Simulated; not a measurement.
# TiMo: what a guessed cell relaxes into

The task: take a trial cell of TiMo to zero force and stress.

Computed with an electronic-structure code (DFT PBE, scalar-relativistic, plane waves, PAW, unless a step's input says otherwise).

1 further run of the same task is left out (it didn't finish).

## 1. The starting structure

It takes space group Fm-3m (No. 225, cubic). The conventional cell has a = 5.312 Å, b = 5.312 Å, c = 5.312 Å, α = 90.00°, β = 90.00°, γ = 90.00°. Around Ti (site symmetry m-3m) lie 6 Mo at 2.66 Å. Around Mo (site symmetry m-3m) lie 6 Ti at 2.66 Å.

Structure file:

```cif
data_structure
_symmetry_space_group_name_H-M 'P 1'
_symmetry_Int_Tables_number 1
_cell_length_a 3.7559
_cell_length_b 3.7559
_cell_length_c 3.7559
_cell_angle_alpha 60.000
_cell_angle_beta 60.000
_cell_angle_gamma 60.000
_cell_volume 37.47
loop_
_atom_site_label
_atom_site_type_symbol
_atom_site_fract_x
_atom_site_fract_y
_atom_site_fract_z
_atom_site_occupancy
Ti1 Ti 0.50000 0.50000 0.50000 1
Mo1 Mo 0.00000 0.00000 0.00000 1
```

The cell is invented: species swapped into a database cell of NdBi (Fm-3m, No. 225), with Ti on the Nd sites and Mo on the Bi sites. The dimensions are guesses.

## 2. Probe: one point on a coarse mesh

input.yaml

```yaml
crystal:
  lattice:
    - [0.0, 2.65582352, 2.65582352]
    - [2.65582352, 0.0, 2.65582352]
    - [2.65582352, 2.65582352, 0.0]
  atoms:
    - { symbol: Ti, position: [0.5, 0.5, 0.5] }
    - { symbol: Mo, position: [0.0, 0.0, 0.0] }
basis:
  ecutwfc: 420
kpoints:
  mp_grid: { grid: [6, 6, 6] }
hamiltonian:
  xc: pbe
scf:
  occupations: { method: gaussian, width: 0.1 }
  lower_state_search: "off"
output:
  forces: true
  stress: true
  eigenvalues: true
```

On the command line:

```console
$ dft run input.yaml --threads 1 --pin off --max-ram 2560MiB --backend cpu --events-out ev --progress --plain --runs-dir out
```

Output (excerpt; [...] marks lines left out):

```text
Warning: RAYON_NUM_THREADS=1 ignored (pool sized by the plan → 1); use --threads N
[...]
Pseudopotentials: kind: paw
Pseudopotential: Ti, paw, valence charge 12, recommended cutoff 420 eV (normal), Ti.paw
Pseudopotential: Mo, paw, valence charge 14, recommended cutoff 420 eV (normal), Mo.paw
Functional definition: PBE
[...]
Crystal: 2 atoms, lattice volume = 37.465 Å³
Basis set: ecut = 420 eV, 725 PW (Γ), exchange–correlation on 54×54×54 points (8 copies of the dense FFT grid, shifted against one another)
Bands: 17, of which v1, the nominal top of the filled ones, is band 13 counted from 1 (12 counted from 0)
Symmetry: 48 space group operations
Space group: Fm-3m (ITA 225), of the structure as read, at distance tolerance 3.3e-5 Å
k-points: 16 of 216
[...]
SCF iter   1: F=—  HF=-7453.971973 eV  |F-HF|=—  |Δ(HF+E_count)|=         —  Δρ=6.81e-3  dr2=1.67e-2  ethr=1.77e-3  ⟨swp⟩=4.7  Hψ=1137  notcnv=0
[...]
SCF iter   6: F=-7453.971277 eV  HF=-7453.971277 eV  |F-HF|=3.55e-10  |Δ(HF+E_count)|=   7.58e-9  Δρ=1.17e-6  dr2=4.61e-10  ethr=2.30e-11  ⟨swp⟩=1.4  Hψ=852  notcnv=0
[...]
SCF converged after 6 iterations
Free energy (F): -7453.971277 eV
[...]
E sigma→0 (E₀):  -7453.961296 eV
Entropy (-TS):   -0.019961 eV (-9.980 meV/atom)
Fermi energy:    14.357999 eV
[...]
--- Forces (eV/Å), atoms counted from 1 ---
  atom   1  Ti     0.00000000    -0.00000000     0.00000000
  atom   2  Mo    -0.00000000     0.00000000    -0.00000000
[...]
--- Stress (GPa, compression-positive) ---
       -7.937566       0.000000       0.000000
       -0.000000      -7.937566      -0.000000
        0.000000      -0.000000      -7.937566
  P = ⅓ Tr σ = -7.9376 GPa (-79.376 kbar)
--- Band table (eV; the first three rows and the last of 16) ---
  k-point 0: bands = ["-46.0812", "-42.2873", "-20.2406", "-20.2406", "-20.2406", "-18.4844", "-18.4844", "-18.4844", "8.5173", "11.9146", "11.9146", "12.1540", "12.1540", "12.1540", "18.0671", "18.0671", "18.0671"]
[...]
```

Run time: 1.7 s. Hardware: 1 thread of Intel Xeon at 2.70GHz, shared host; peak memory 0.32 GiB.

From the probe: pressure -7.9 GPa, largest force 0.00 eV/Å, gap on this mesh none (metal). A cheap, loose relaxation comes first.

## 3. A loose first relaxation

input.yaml: that of step 2 with these lines changed.

```diff
@@ -21 +21,6 @@
   eigenvalues: true
+relax:
+  adjacent_minimum: "off"
+  f_tol: 0.04
+  max_steps: 70
+  cell: { stress_tol: 0.4 }
```

On the command line:

```console
$ dft run input.yaml --threads 1 --pin off --max-ram 2560MiB --backend cpu --events-out ev --progress --plain --runs-dir out
```

Output:

```text
Warning: RAYON_NUM_THREADS=1 ignored (pool sized by the plan → 1); use --threads N
Engine: dft, x86_64-unknown-linux-gnu
[... 4 set-up lines as earlier in the session ...]
  parameter kappa = 0.804
  parameter beta = 0.06672455060314922
  exchange = pbe_x(kappa = kappa, mu = beta*pi^2/3)
  correlation = pbe_c(beta = beta)
Crystal: 2 atoms, lattice volume = 37.465 Å³
Basis set: ecut = 420 eV, 725 PW (Γ), exchange–correlation on 54×54×54 points (8 copies of the dense FFT grid, shifted against one another)
Bands: 17, of which v1, the nominal top of the filled ones, is band 13 counted from 1 (12 counted from 0)
[... 2 set-up lines as earlier in the session ...]
k-points: 16 of 216
Non-local potential: Ti, projectors of the file, l = 0: 3, l = 1: 2, l = 2: 3, l = 3: 1
Non-local potential: Mo, projectors of the file, l = 0: 3, l = 1: 2, l = 2: 2, l = 3: 1
PAW form: soft (Blöchl's): semilocal exchange-correlation on the pseudo side does not see the compensation charge
PAW one-centre angular grid: Ti, 590 points (default); XC on 64 Gauss nodes
PAW one-centre angular grid: Mo, 590 points (default); XC on 64 Gauss nodes
Initial density: superposition of atomic densities (neutral atoms: chi_scale 0, normalization atom), corrected by the library's trained network
Initial wavefunctions: pseudopotential atomic-orbital guess
Functional: x = pbe(κ = 0.804, μ = 0.2195149727645171), c = pbe(β = 0.06672455060314922)
SCF iter   1: F=—  HF=-7453.971973 eV  |F-HF|=—  |Δ(HF+E_count)|=         —  Δρ=6.81e-3  dr2=1.67e-2  ethr=1.77e-3  ⟨swp⟩=4.7  Hψ=1137  notcnv=0
preconditioner: auto → none  [insulator: Δε(μ)=0.256 eV  Ē_g=3.401 eV  σ=0.100 eV  W_gap=0.57  n_scr=14 (ndim 8)  ℏωp=19.2 eV  f_vac=0.000  D(μ)=3.80/eV (n_scr^D=58)  ε∞_Penn≈32.8]
SCF iter   2: F=—  HF=-7453.971290 eV  |F-HF|=—  |Δ(HF+E_count)|=   6.83e-4  Δρ=2.92e-3  dr2=1.96e-3  ethr=6.42e-5  ⟨swp⟩=1.1  Hψ=401  notcnv=0
SCF iter   3: F=—  HF=-7453.971274 eV  |F-HF|=—  |Δ(HF+E_count)|=   1.67e-5  Δρ=4.46e-4  dr2=3.73e-5  ethr=7.55e-6  ⟨swp⟩=1.8  Hψ=301  notcnv=0
SCF iter   4: F=—  HF=-7453.971277 eV  |F-HF|=—  |Δ(HF+E_count)|=   2.78e-6  Δρ=7.16e-5  dr2=8.08e-7  ethr=1.43e-7  ⟨swp⟩=2.0  Hψ=347  notcnv=0
iter 5 did not close the SCF: its close was put off for the readings that it lacked (scf_convergence_deferred on its scf_iter line)
SCF iter   5: F=-7453.971277 eV  HF=-7453.971277 eV  |F-HF|=5.84e-9  |Δ(HF+E_count)|=   3.21e-7  Δρ=8.09e-6  dr2=5.99e-9  ethr=3.11e-9  ⟨swp⟩=2.0  Hψ=357  notcnv=0
SCF iter   6: F=-7453.971277 eV  HF=-7453.971277 eV  |F-HF|=3.55e-10  |Δ(HF+E_count)|=   7.58e-9  Δρ=1.17e-6  dr2=4.61e-10  ethr=2.30e-11  ⟨swp⟩=1.4  Hψ=852  notcnv=0
SCF 1 converged in 6 iterations: F = -7453.971277 eV  dr2 = 4.61e-10
relax step   1: F+E_penalty+E_count = -7453.97127689 eV  Δ(F+E_penalty+E_count) = +0.000e0 eV  max|allowed force component| = 3.346e-29 eV/Å  Δτ_max = 0.0000 Å  P = -7.938 GPa  Ω = 37.465 Å³  (6 SCF iters, dr2 threshold 1.00e-7 eV, accepted)
Crystal: 2 atoms, lattice volume = 33.454 Å³
Basis set: ecut = 420 eV, 645 PW (Γ), exchange–correlation on 54×54×54 points (8 copies of the dense FFT grid, shifted against one another)
Initial density: handed on by an earlier stage of this run
Initial wavefunctions: those handed on with the density
iter 1 solved again at ethr=8.17e-4 eV; its pass at ethr=3.10e-3 eV (dr2=2.12e-1 eV) is discarded
SCF iter   1: F=—  HF=-7454.034172 eV  |F-HF|=—  |Δ(HF+E_count)|=         —  Δρ=1.94e-2  dr2=2.13e-1  ethr=8.17e-4  ⟨swp⟩=1.1  Hψ=1718  notcnv=0
preconditioner: auto → Kerker (q_TF=auto, 2.616 Å⁻¹)  [metal: Δε(μ)=0.053 eV  Ē_g=3.783 eV  σ=0.100 eV  W_gap=0.29  n_scr=14 (ndim 8)  ℏωp=20.3 eV  f_vac=0.000  D(μ)=3.19/eV (n_scr^D=50)]
SCF iter   2: F=—  HF=-7454.019761 eV  |F-HF|=—  |Δ(HF+E_count)|=   1.44e-2  Δρ=9.56e-3  dr2=5.39e-2  ethr=8.17e-4  ⟨swp⟩=2.1  Hψ=323  notcnv=0
preconditioner: auto → none  [insulator: Δε(μ)=0.102 eV  Ē_g=3.806 eV  σ=0.100 eV  W_gap=0.53  n_scr=14 (ndim 8)  ℏωp=20.3 eV  f_vac=0.000  D(μ)=2.79/eV (n_scr^D=26)  ε∞_Penn≈29.4]
SCF iter   3: F=—  HF=-7454.014614 eV  |F-HF|=—  |Δ(HF+E_count)|=   5.15e-3  Δρ=8.06e-4  dr2=3.52e-4  ethr=2.07e-4  ⟨swp⟩=1.9  Hψ=314  notcnv=0
SCF iter   4: F=—  HF=-7454.014613 eV  |F-HF|=—  |Δ(HF+E_count)|=   1.52e-6  Δρ=1.37e-4  dr2=5.54e-6  ethr=1.35e-6  ⟨swp⟩=2.0  Hψ=324  notcnv=0
SCF iter   5: F=—  HF=-7454.014618 eV  |F-HF|=—  |Δ(HF+E_count)|=   5.34e-6  Δρ=4.58e-5  dr2=8.11e-7  ethr=2.13e-8  ⟨swp⟩=2.2  Hψ=386  notcnv=0
SCF iter   6: F=-7454.014618 eV  HF=-7454.014618 eV  |F-HF|=2.83e-9  |Δ(HF+E_count)|=   2.59e-7  Δρ=4.59e-6  dr2=4.56e-9  ethr=7.69e-10  ⟨swp⟩=5.3  Hψ=1214  notcnv=0
SCF 2 converged in 6 iterations: F = -7454.014618 eV  dr2 = 4.56e-9
relax step   2: F+E_penalty+E_count = -7454.01461778 eV  Δ(F+E_penalty+E_count) = -4.334e-2 eV  max|allowed force component| = 1.611e-29 eV/Å  Δτ_max = 0.0000 Å  P = +5.909 GPa  Ω = 33.454 Å³  energy of the carried Pulay correction = +6.915e-4 eV  (6 SCF iters, dr2 threshold 2.00e-7 eV, accepted)
Crystal: 2 atoms, lattice volume = 35.056 Å³
Basis set: ecut = 420 eV, 701 PW (Γ), exchange–correlation on 54×54×54 points (8 copies of the dense FFT grid, shifted against one another)
iter 1 solved again at ethr=1.55e-4 eV; its pass at ethr=3.10e-3 eV (dr2=4.02e-2 eV) is discarded
SCF iter   1: F=—  HF=-7454.042881 eV  |F-HF|=—  |Δ(HF+E_count)|=         —  Δρ=8.11e-3  dr2=3.98e-2  ethr=1.55e-4  ⟨swp⟩=1.0  Hψ=1674  notcnv=0
preconditioner: auto → Kerker (q_TF=auto, 2.596 Å⁻¹)  [metal: Δε(μ)=0.087 eV  Ē_g=3.672 eV  σ=0.100 eV  W_gap=0.46  n_scr=14 (ndim 8)  ℏωp=19.8 eV  f_vac=0.000  D(μ)=2.94/eV (n_scr^D=26)]
SCF iter   2: F=—  HF=-7454.040019 eV  |F-HF|=—  |Δ(HF+E_count)|=   2.86e-3  Δρ=3.72e-3  dr2=8.76e-3  ethr=1.53e-4  ⟨swp⟩=1.0  Hψ=272  notcnv=0
SCF iter   3: F=—  HF=-7454.039220 eV  |F-HF|=—  |Δ(HF+E_count)|=   7.99e-4  Δρ=3.73e-4  dr2=3.49e-5  ethr=3.37e-5  ⟨swp⟩=1.9  Hψ=314  notcnv=0
SCF iter   4: F=—  HF=-7454.039232 eV  |F-HF|=—  |Δ(HF+E_count)|=   1.17e-5  Δρ=7.66e-5  dr2=2.91e-6  ethr=1.34e-7  ⟨swp⟩=3.0  Hψ=510  notcnv=0
iter 5 did not close the SCF: its close was put off for the readings that it lacked (scf_convergence_deferred on its scf_iter line)
SCF iter   5: F=-7454.039232 eV  HF=-7454.039232 eV  |F-HF|=2.59e-9  |Δ(HF+E_count)|=   2.29e-8  Δρ=1.17e-5  dr2=3.08e-8  ethr=1.12e-8  ⟨swp⟩=2.0  Hψ=311  notcnv=0
SCF iter   6: F=-7454.039232 eV  HF=-7454.039232 eV  |F-HF|=1.05e-9  |Δ(HF+E_count)|=   5.71e-9  Δρ=2.96e-6  dr2=1.68e-9  ethr=1.18e-10  ⟨swp⟩=2.1  Hψ=916  notcnv=0
SCF 3 converged in 6 iterations: F = -7454.039232 eV  dr2 = 1.68e-9
relax step   3: F+E_penalty+E_count = -7454.03923182 eV  Δ(F+E_penalty+E_count) = -2.461e-2 eV  max|allowed force component| = 8.704e-29 eV/Å  Δτ_max = 0.0000 Å  P = -0.641 GPa  Ω = 35.056 Å³  energy of the carried Pulay correction = +4.062e-4 eV  (6 SCF iters, dr2 threshold 2.00e-7 eV, accepted)
Crystal: 2 atoms, lattice volume = 34.885 Å³
iter 1 solved again at ethr=1.84e-6 eV; its pass at ethr=3.10e-3 eV (dr2=4.80e-4 eV) is discarded
SCF iter   1: F=—  HF=-7454.039660 eV  |F-HF|=—  |Δ(HF+E_count)|=         —  Δρ=8.73e-4  dr2=4.57e-4  ethr=1.84e-6  ⟨swp⟩=2.1  Hψ=1465  notcnv=0
preconditioner: auto → Kerker (q_TF=auto, 2.598 Å⁻¹)  [metal: Δε(μ)=0.084 eV  Ē_g=3.666 eV  σ=0.100 eV  W_gap=0.45  n_scr=14 (ndim 8)  ℏωp=19.9 eV  f_vac=0.000  D(μ)=3.26/eV (n_scr^D=50)]
SCF iter   2: F=—  HF=-7454.039629 eV  |F-HF|=—  |Δ(HF+E_count)|=   3.01e-5  Δρ=4.18e-4  dr2=1.10e-4  ethr=1.76e-6  ⟨swp⟩=1.0  Hψ=272  notcnv=0
SCF iter   3: F=—  HF=-7454.039616 eV  |F-HF|=—  |Δ(HF+E_count)|=   1.34e-5  Δρ=4.05e-5  dr2=6.46e-7  ethr=4.23e-7  ⟨swp⟩=1.9  Hψ=308  notcnv=0
iter 4 did not close the SCF: its close was put off for the readings that it lacked (scf_convergence_deferred on its scf_iter line)
SCF iter   4: F=-7454.039616 eV  HF=-7454.039616 eV  |F-HF|=2.81e-9  |Δ(HF+E_count)|=   9.67e-9  Δρ=8.64e-6  dr2=1.48e-8  ethr=2.48e-9  ⟨swp⟩=2.2  Hψ=376  notcnv=0
iter 5 did not close the SCF: its close was put off for the readings that it lacked (scf_convergence_deferred on its scf_iter line)
SCF iter   5: F=-7454.039616 eV  HF=-7454.039616 eV  |F-HF|=3.56e-10  |Δ(HF+E_count)|=   1.39e-9  Δρ=2.25e-6  dr2=1.54e-9  ethr=5.70e-11  ⟨swp⟩=2.1  Hψ=412  notcnv=0
SCF iter   6: F=-7454.039616 eV  HF=-7454.039616 eV  |F-HF|=2.46e-11  |Δ(HF+E_count)|=  2.76e-10  Δρ=3.87e-7  dr2=5.83e-11  ethr=5.92e-12  ⟨swp⟩=1.0  Hψ=646  notcnv=0
SCF 4 converged in 6 iterations: F = -7454.039616 eV  dr2 = 5.83e-11
relax step   4: F+E_penalty+E_count = -7454.03961613 eV  Δ(F+E_penalty+E_count) = -3.843e-4 eV  max|allowed force component| = 8.493e-29 eV/Å  Δτ_max = 0.0000 Å  P = -0.022 GPa  Ω = 34.885 Å³  energy of the carried Pulay correction = +4.360e-4 eV  (6 SCF iters, dr2 threshold 2.00e-7 eV, accepted)
Basis set: ecut = 420 eV, 701 PW (Γ), exchange–correlation on 50×50×50 points (8 copies of the dense FFT grid, shifted against one another)
Initial wavefunctions: pseudopotential atomic-orbital guess (no wavefunctions were taken with the density)
iter 1 solved again at ethr=1.26e-8 eV; its pass at ethr=3.10e-3 eV (dr2=3.26e-6 eV) is discarded
SCF iter   1: F=—  HF=-7454.039058 eV  |F-HF|=—  |Δ(HF+E_count)|=         —  Δρ=1.27e-4  dr2=7.65e-7  ethr=1.26e-8  ⟨swp⟩=3.2  Hψ=1975  notcnv=0
preconditioner: auto → Kerker (q_TF=auto, 2.598 Å⁻¹)  [metal: Δε(μ)=0.085 eV  Ē_g=3.669 eV  σ=0.100 eV  W_gap=0.45  n_scr=14 (ndim 8)  ℏωp=19.9 eV  f_vac=0.000  D(μ)=3.23/eV (n_scr^D=50)]
SCF iter   2: F=—  HF=-7454.039055 eV  |F-HF|=—  |Δ(HF+E_count)|=   2.89e-6  Δρ=6.72e-5  dr2=2.11e-7  ethr=2.94e-9  ⟨swp⟩=2.0  Hψ=478  notcnv=0
SCF iter   3: F=—  HF=-7454.039055 eV  |F-HF|=—  |Δ(HF+E_count)|=   1.75e-7  Δρ=5.29e-6  dr2=1.45e-9  ethr=8.13e-10  ⟨swp⟩=2.6  Hψ=477  notcnv=0
iter 4 did not close the SCF: its close was put off for the readings that it lacked (scf_convergence_deferred on its scf_iter line)
SCF iter   4: F=-7454.039055 eV  HF=-7454.039055 eV  |F-HF|=1.46e-11  |Δ(HF+E_count)|=   2.63e-9  Δρ=8.88e-7  dr2=1.59e-10  ethr=5.57e-12  ⟨swp⟩=2.4  Hψ=432  notcnv=0
iter 5 did not close the SCF: its close was put off for the readings that it lacked (scf_convergence_deferred on its scf_iter line)
SCF iter   5: F=-7454.039055 eV  HF=-7454.039055 eV  |F-HF|=1.82e-12  |Δ(HF+E_count)|=  5.82e-11  Δρ=1.66e-7  dr2=7.95e-12  ethr=1.00e-12  ⟨swp⟩=1.0  Hψ=272  notcnv=0
SCF iter   6: F=-7454.039055 eV  HF=-7454.039055 eV  |F-HF|=0.00e0  |Δ(HF+E_count)|=    0.00e0  Δρ=2.77e-8  dr2=2.67e-13  ethr=1.00e-12  ⟨swp⟩=1.1  Hψ=609  notcnv=0
SCF 5 converged in 6 iterations: F = -7454.039055 eV  dr2 = 2.67e-13
relax step   5: F+E_penalty+E_count = -7454.03905529 eV  Δ(F+E_penalty+E_count) = +5.608e-4 eV  max|allowed force component| = 1.152e-28 eV/Å  Δτ_max = 0.0000 Å  P = -0.007 GPa  Ω = 34.885 Å³  stress off target by 7.16e-3 GPa  SCF on the basis re-selected at this cell (its energy is not comparable with the rows above)  (6 SCF iters)
basis re-selected at this cell: Δ(F+E_penalty+E_count) = +5.608e-4 eV, ΔP = +0.015 GPa vs the last step (what re-selecting the basis moved, of the pressure what is left beyond the Pulay correction that the steps carried, after the strain that the cell walked since its last selection, with what the two solves' SCF thresholds leave and, on support functions, any second-order correction that the steps lacked; it is no measure of the basis error at this ecutwfc). The dense FFT grid was sized anew with the basis: this SCF ran on 25×25×25 points, the steps before it on 27×27×27, so part of this shift can come from that change (see relax.cell in the input reference). This SCF's stress stands 7.16e-3 GPa from its target on what of the cell is left free (relax.cell.stress_tol is 4.00e-1 GPa) and its largest allowed force component is 1.15e-28 eV/Å (relax.f_tol is 4.00e-2 eV/Å): within both
SCF converged after 6 iterations
Free energy (F): -7454.039055 eV
Harris-Foulkes:  -7454.039055 eV  (|F-HF|=0.00e0)
Internal energy: -7454.022934 eV  (E = F + TS)
E sigma→0 (E₀):  -7454.030994 eV
Entropy (-TS):   -0.016122 eV (-8.061 meV/atom)
Fermi energy:    15.674957 eV
--- Per-component energies (eV) ---
  E_band       = -250.609084
  E_kinetic    = 716.831574
  E_local      = -1790.581594  (includes V_loc(G=0)·N_el)
  E_nonlocal   = 154.887584
  E_hartree    = 668.032507
  E_xc         = -280.414968
  E_vxc        = -350.245591  (∫ρ·V_xc dr)
  E_paw        = -4250.672796  (= ΣΔE_a)
  E_vpaw       = -317.566234  (= ΣTr[D̂ρ^β])
  E_aug_tail   = 0.000170  (compensation charges beyond the density's cutoff)
  E_ewald      = -2672.105410
  E_smearing   = -0.016122  (= −TS)
  E_closure    = 0.000000  (closes the sum)
  Σ components = -7454.039055   (vs F -7454.039055, Δ=0.00e0)
--- Forces (eV/Å), atoms counted from 1 ---
  atom   1  Ti     0.00000000     0.00000000     0.00000000
  atom   2  Mo    -0.00000000     0.00000000    -0.00000000
  max |Σ_I F_I| component: 2.07e-28 eV/Å
--- Stress (GPa, compression-positive) ---
       -0.007160      -0.000000      -0.000000
       -0.000000      -0.007160      -0.000000
       -0.000000       0.000000      -0.007160
  P = ⅓ Tr σ = -0.0072 GPa (-0.072 kbar)
--- Band table (eV; the first three rows and the last of 16) ---
  k-point 0: bands = ["-44.7248", "-40.8361", "-18.9242", "-18.9242", "-18.9242", "-17.0262", "-17.0262", "-17.0262", "9.6263", "12.9742", "12.9742", "13.1848", "13.1848", "13.1848", "19.7157", "19.7157", "19.7157"]
  k-point 1: bands = ["-44.7196", "-40.8399", "-18.9210", "-18.9059", "-18.9059", "-17.0713", "-17.0600", "-17.0600", "10.2192", "13.1252", "13.3085", "13.3085", "13.5734", "13.5734", "19.2329", "19.3409", "19.3409"]
  k-point 2: bands = ["-44.7093", "-40.8474", "-18.9143", "-18.8672", "-18.8672", "-17.1609", "-17.1294", "-17.1294", "11.6692", "13.1942", "14.1650", "14.1650", "14.7111", "14.7111", "18.2703", "18.2703", "18.3534"]
  k-point 15: bands = ["-44.7012", "-40.8471", "-19.1284", "-19.0611", "-18.9076", "-17.1218", "-16.9638", "-16.9363", "12.2434", "13.3861", "13.9834", "14.4089", "14.8787", "17.0068", "17.8308", "17.9777", "18.2349"]
--- Relaxed structure (4 steps of the walk, 4 accepted, 1 SCFs on fresh bases) ---
  F+E_penalty+E_count = -7454.03905529 eV   max|allowed force component| = 1.152e-28 eV/Å   (the final SCF, on the basis selected at the relaxed cell)
  cell:  # Å, volume = 34.8850 Å³
    - [-2.8661467949861933e-34, 2.593401232155109, 2.593401232155109]
    - [2.593401232155109, -8.216287376561713e-34, 2.593401232155109]
    - [2.593401232155109, 2.593401232155109, -5.859677837829928e-34]
  atoms:
    - { symbol: Ti, position: [0.49999999999999994, 0.49999999999999994, 0.49999999999999994] }
    - { symbol: Mo, position: [4.23017239574213e-35, -2.4172413689965076e-35, -2.4172413689971774e-35] }
```

It took 6.2 s on 1 thread of Intel Xeon at 2.70GHz, shared host; peak memory 0.34 GiB.

Relaxation path:

```csv
step,E - E(step 1) (eV/cell),largest force component (eV/Å),pressure (GPa),volume (Å³)
1,0.0000,0.0000,-7.94,37.47
2,-0.0433,0.0000,5.91,33.45
3,-0.0680,0.0000,-0.64,35.06
4,-0.0683,0.0000,-0.02,34.89
5,-0.0678,0.0000,-0.01,34.89
```

Step 1 is the start. Step 5 repeats the geometry before it on a plane-wave basis chosen anew for that cell, so its energy need not be comparable with the rows above.

Lengths and angles in the start's conventional setting:

|  | before | after | change |
| --- | --- | --- | --- |
| a (Å) | 5.312 | 5.187 | -2.4 % |
| b (Å) | 5.312 | 5.187 | -2.4 % |
| c (Å) | 5.312 | 5.187 | -2.4 % |
| volume (Å³/atom) | 18.73 | 17.44 | -6.9 % |
| shortest distance (Å) | 2.656 | 2.593 | -2.4 % |
| space group (0.01 Å) | Fm-3m | Fm-3m | same |

The run keeps the 48 symmetry operations of the start, so it could not have lowered the symmetry.

## 4. Spin check on a coarse mesh

input.yaml

```yaml
crystal:
  lattice:
    - [0.0, 2.5934012322, 2.5934012322]
    - [2.5934012322, 0.0, 2.5934012322]
    - [2.5934012322, 2.5934012322, 0.0]
  atoms:
    - { symbol: Ti, position: [0.5, 0.5, 0.5], spin: 1.0 }
    - { symbol: Mo, position: [0.0, 0.0, 0.0], spin: 1.0 }
basis:
  ecutwfc: 420
kpoints:
  mp_grid: { grid: [6, 6, 6] }
hamiltonian:
  xc: pbe
scf:
  occupations: { method: gaussian, width: 0.1 }
  lower_state_search: "off"
output:
  forces: true
  stress: true
  eigenvalues: true
  populations: true
magnetization:
  spin_polarized: true
```

On the command line:

```console
$ dft run input.yaml --threads 1 --pin off --max-ram 2560MiB --backend cpu --events-out ev --progress --plain --runs-dir out
```

Output (excerpt; [...] marks lines left out):

```text
[...]
SCF converged after 16 iterations
Magnetization: -0.0000 μB (13.0000 up, 13.0000 down)
Absolute magnetization: 0.0000 μB (∫|ρ↑−ρ↓|, with the PAW one-centre terms)
Spin contamination: 0.0000 ħ² per cell (⟨S²⟩ above its minimum at these occupations)
Per-site moments (μB) at R_I (Å): [(4.035192264840007e-6, 1.0697780082825001), (-7.603293559729877e-6, 1.0697780082825001)]
Free energy (F): -7454.039055 eV
[...]
E sigma→0 (E₀):  -7454.030995 eV
Entropy (-TS):   -0.016122 eV (-8.061 meV/atom)
Fermi energy:    15.674957 eV
[...]
--- Forces (eV/Å), atoms counted from 1 ---
  atom   1  Ti     0.00000000    -0.00000000    -0.00000000
  atom   2  Mo    -0.00000000     0.00000000    -0.00000000
[...]
--- Stress (GPa, compression-positive) ---
       -0.007160       0.000000      -0.000000
        0.000000      -0.007160       0.000000
        0.000000      -0.000000      -0.007160
  P = ⅓ Tr σ = -0.0072 GPa (-0.072 kbar)
--- Band table (eV; the first three rows and the last of 32) ---
  k-point 0 ↑: bands = ["-44.7248", "-40.8361", "-18.9242", "-18.9242", "-18.9242", "-17.0262", "-17.0262", "-17.0262", "9.6263", "12.9742", "12.9742", "13.1848", "13.1848", "13.1848", "19.7157", "19.7157", "19.7157", "21.4600"]
[...]
--- Löwdin populations: 2 sites ---
  site symbol       q [e]    m [muB]
     0     Ti     11.5644     0.0000
     1     Mo     14.2944    -0.0000
  spilling = 0.005434 (of n_electrons = 26.000000)
```

Run time: 2.8 s. Hardware: 1 thread of Intel Xeon at 2.70GHz, shared host; peak memory 0.33 GiB.

Site by site:

| atom | Löwdin electrons |
| --- | --- |
| Ti1 | 11.56 |
| Mo2 | 14.29 |

The same cell is solved with trial moments on Mo and Ti. The largest site moment that stays is 0.00 μB and the cell's total 0.00 μB. The workflow keeps spin only above 0.25 μB on a site, so the next run goes without spin.

[end of part 1 of 2]
